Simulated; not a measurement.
**CH₅BN₂O: inputs that go wrong**

3 inputs were typed for CH₅BN₂O. Each is run as it stands; the log then has to tell whether the result can be used.

Method: the settings change from run to run; program: unnamed code, Gaussian basis.

**1. The geometry**

The structure was relaxed beforehand with PBE0-D4 in a triple-zeta def2 set.

SMILES `C=NB(N)O`, 10 atoms, charge 0, spin multiplicity 1.

Atoms are counted from 1 here; the program's logs count them from 0.

Bond lengths: C1–N2 1.252 Å, C1–H6 1.101 Å, C1–H7 1.096 Å, N2–B3 1.447 Å, B3–N4 1.412 Å, B3–O5 1.373 Å, N4–H8 1.004 Å, N4–H9 1.004 Å, O5–H10 0.958 Å. Angles: N2–C1–H6 124.1°, N2–C1–H7 120.5°, H6–C1–H7 115.5°, C1–N2–B3 127.6°, N2–B3–N4 119.3°, N2–B3–O5 117.0°, N4–B3–O5 123.6°, B3–N4–H8 121.4°, B3–N4–H9 124.3°, H8–N4–H9 113.8°, B3–O5–H10 113.9°.

Geometry (Å):

```mol
CH5BN2O
  3D, bonds by distance, orders not assigned

 10  9  0  0  0  0  0  0  0  0999 V2000
   -0.9976    1.3261   -0.9845 C   0  0
   -0.2841    0.2984   -1.0329 N   0  0
    0.4993   -0.2827    0.0362 B   0  0
   -0.0372   -1.3538    0.7838 N   0  0
    1.7637    0.2184    0.2268 O   0  0
   -1.1340    1.9401   -0.0810 H   0  0
   -1.5351    1.6718   -1.8745 H   0  0
   -0.9431   -1.7336    0.5778 H   0  0
    0.4739   -1.8749    1.4727 H   0  0
    2.2774   -0.2609    0.8785 H   0  0
  1  2  8  0
  2  3  8  0
  3  4  8  0
  3  5  8  0
  1  6  8  0
  1  7  8  0
  4  8  8  0
  4  9  8  0
  5 10  8  0
M  END
```

**2. Attempt 1**

The input, in.yaml:

```yaml
crystal:
  periodic: [false, false, false]
  atoms:
    - {symbol: C, position_ang: [-0.997567, 1.326073, -0.984468]}
    - {symbol: N, position_ang: [-0.284118, 0.298441, -1.032867]}
    - {symbol: B, position_ang: [0.499250, -0.282679, 0.036234]}
    - {symbol: N, position_ang: [-0.037229, -1.353775, 0.783786]}
    - {symbol: O, position_ang: [1.763667, 0.218408, 0.226751]}
    - {symbol: H, position_ang: [-1.134011, 1.940060, -0.081031]}
    - {symbol: H, position_ang: [-1.535107, 1.671788, -1.874470]}
    - {symbol: H, position_ang: [-0.943127, -1.733569, 0.577831]}
    - {symbol: H, position_ang: [0.473924, -1.874881, 1.472671]}
    - {symbol: H, position_ang: [2.277416, -0.260866, 0.878464]}
basis:
  gaussian: {orbitals: def2-TZVP}
hamiltonian: {xc: {name: M06-2X}}
```

Launch:

```console
$ dft run in.yaml --threads 2 --pin off --events-out ev --progress --plain --max-ram 4352MiB
```

The log of the run:

```text
Error: YAML parse error: error: line 16 column 19: hamiltonian.xc: no functional is named "M06-2X"; the names, which are not case-sensitive, are SVWN5, SPW92, PBE, PBE0, PBEsol, revPBE, revPBE0, RPBE, rPW86-PBE, HSE06, wPBEh, LC-wPBE, HISS, HF, BLYP, B3LYP, B3LYP5, BHLYP, CAM-B3LYP, r2SCAN, r2SCANh, r2SCAN0, r2SCAN50, B97, wB97, wB97X, wB97X-V, B97M-V, wB97M-V, B2PLYP, B2GP-PLYP, PBE0-DH, PBE-QIDH
  --> <input>:16:19
   |
14 | basis:
15 |   gaussian: {orbitals: def2-TZVP}
16 | hamiltonian: {xc: {name: M06-2X}}
   |                   ^ hamiltonian.xc: no functional is named "M06-2X"; the names, which are not case-sensitive, are SVWN5, SPW92, PBE, PBE0, PBEsol, revPBE, revPBE0, RPBE, rPW86-PBE, HSE06, wPBEh, LC-wPBE, HISS, HF, BLYP, B3LYP, B3LYP5, BHLYP, CAM-B3LYP, r2SCAN, r2SCANh, r2SCAN0, r2SCAN50, B97, wB97, wB97X, wB97X-V, B97M-V, wB97M-V, B2PLYP, B2GP-PLYP, PBE0-DH, PBE-QIDH
```

Run time: 0.05 s. Hardware: 2 threads of AMD EPYC 9B14, shared host.

What is wrong: The program refused the input. The method's name isn't one that the program takes here. To mend it, name a functional that the program knows.

**3. Attempt 2**

The input, in.yaml:

```yaml
crystal:
  periodic: [false, false, false]
  atoms:
    - {symbol: C, position_ang: [-0.997567, 1.326073, -0.984468]}
    - {symbol: N, position_ang: [-0.284118, 0.298441, -1.032867]}
    - {symbol: B, position_ang: [0.499250, -0.282679, 0.036234]}
    - {symbol: N, position_ang: [-0.037229, -1.353775, 0.783786]}
    - {symbol: O, position_ang: [1.763667, 0.218408, 0.226751]}
    - {symbol: H, position_ang: [-1.134011, 1.940060, -0.081031]}
    - {symbol: H, position_ang: [-1.535107, 1.671788, -1.874470]}
    - {symbol: H, position_ang: [-0.943127, -1.733569, 0.577831]}
    - {symbol: H, position_ang: [0.473924, -1.874881, 1.472671]}
    - {symbol: H, position_ang: [2.277416, -0.260866, 0.878464]}
basis:
  gaussian: {orbitals: def2-SVP}
hamiltonian: {xc: {name: HF}}
correlation: {method: mp2, frozen_orbitals: {C: 0}}
output: {forces: true}
```

Same command.

The log of the run:

```text
Functional definition: HF
  name "HF"
  cite "Fock, Z. Phys. 61, 126 (1930) doi:10.1007/BF01340294"
  parent pbe
  exchange = exact_x
  correlation = 0
Error: "frozen_orbitals" has no count for N
```

It took 0.05 s on 2 threads of AMD EPYC 9B14, shared host.

What is wrong: Refused before any calculation. Frozen orbitals are typed for one element alone, and the program wants a count for each. Fix: leave frozen_orbitals out, or give every element a count that its core really has.

**4. Attempt 3**

The input, in.yaml:

```yaml
crystal:
  periodic: [false, false, false]
  atoms:
    - {symbol: C, position_ang: [-2.194647, 2.917362, -2.165831]}
    - {symbol: N, position_ang: [-0.625060, 0.656569, -2.272308]}
    - {symbol: B, position_ang: [1.098350, -0.621894, 0.079714]}
    - {symbol: N, position_ang: [-0.081903, -2.978305, 1.724330]}
    - {symbol: O, position_ang: [3.880068, 0.480498, 0.498852]}
    - {symbol: H, position_ang: [-2.494825, 4.268131, -0.178269]}
    - {symbol: H, position_ang: [-3.377236, 3.677933, -4.123835]}
    - {symbol: H, position_ang: [-2.074880, -3.813852, 1.271229]}
    - {symbol: H, position_ang: [1.042634, -4.124738, 3.239877]}
    - {symbol: H, position_ang: [5.010316, -0.573905, 1.932620]}
basis:
  gaussian: {orbitals: def2-SVPD}
magnetization: {spin_polarized: true, initial_magnetization: 2}
hamiltonian: {xc: {name: RPBE}, dispersion: d4, pseudopotentials: {relativity: scalar}}
```

The command is unchanged.

The log of the run, cut to the lines that bear on the results:

```text
Functional definition: RPBE
  name "RPBE"
  cite "Hammer, Hansen & Nørskov, Phys. Rev. B 59, 7413 (1999) doi:10.1103/PhysRevB.59.7413"
  cite "Perdew, Burke & Ernzerhof, Phys. Rev. Lett. 77, 3865 (1996) doi:10.1103/PhysRevLett.77.3865"
[...]
1183 factors; their error is unknown
[...]
mean field -6783.79889706 eV, -249.3000112431 hartree, gradient 7.9e-6 eV, S^2 6.795727; 12 other end points of the search recorded, 0 dependent functions left out
reference -6783.79898748 eV, -249.3000145657 hartree; 20, 18 occupied and 123, 125 virtual orbitals, 1183 factors
Total energy: -6784.09800159 eV, -249.3110031315 hartree
Relativity: scalar
```

It took 22 s on 2 threads of AMD EPYC 9B14, shared host.

Diagnosis: It ended without an error, which proves nothing about the input. The geometry is stretched to more than twice its size. The shortest distance is 2.11 Å (O5–H10), against 0.96 Å in the relaxed molecule. It also asks for charge 0 and multiplicity 3, another species or state than the molecule above. Its energy is no property of the relaxed molecule. Fix: use the relaxed coordinates, and set charge and spin to those of the species named.

**5. How the tries ended**

| attempt | level | ended | cause | time |
| --- | --- | --- | --- | --- |
| 1 | M06-2X/def2-TZVP | refused | the method's name isn't one that the program takes here | 0.05 s |
| 2 | MP2/def2-SVP | refused | frozen orbitals are typed for one element alone, and the program wants a count for each | 0.05 s |
| 3 | RPBE/def2-SVPD | converged | the geometry is stretched to more than twice its size | 22 s |

**Reading.** 2 refused, 1 converged. A refusal costs next to no computing time. The dangerous case is the input that converges on a wrong geometry, charge, spin, basis or grid: often only a look at the input shows it.
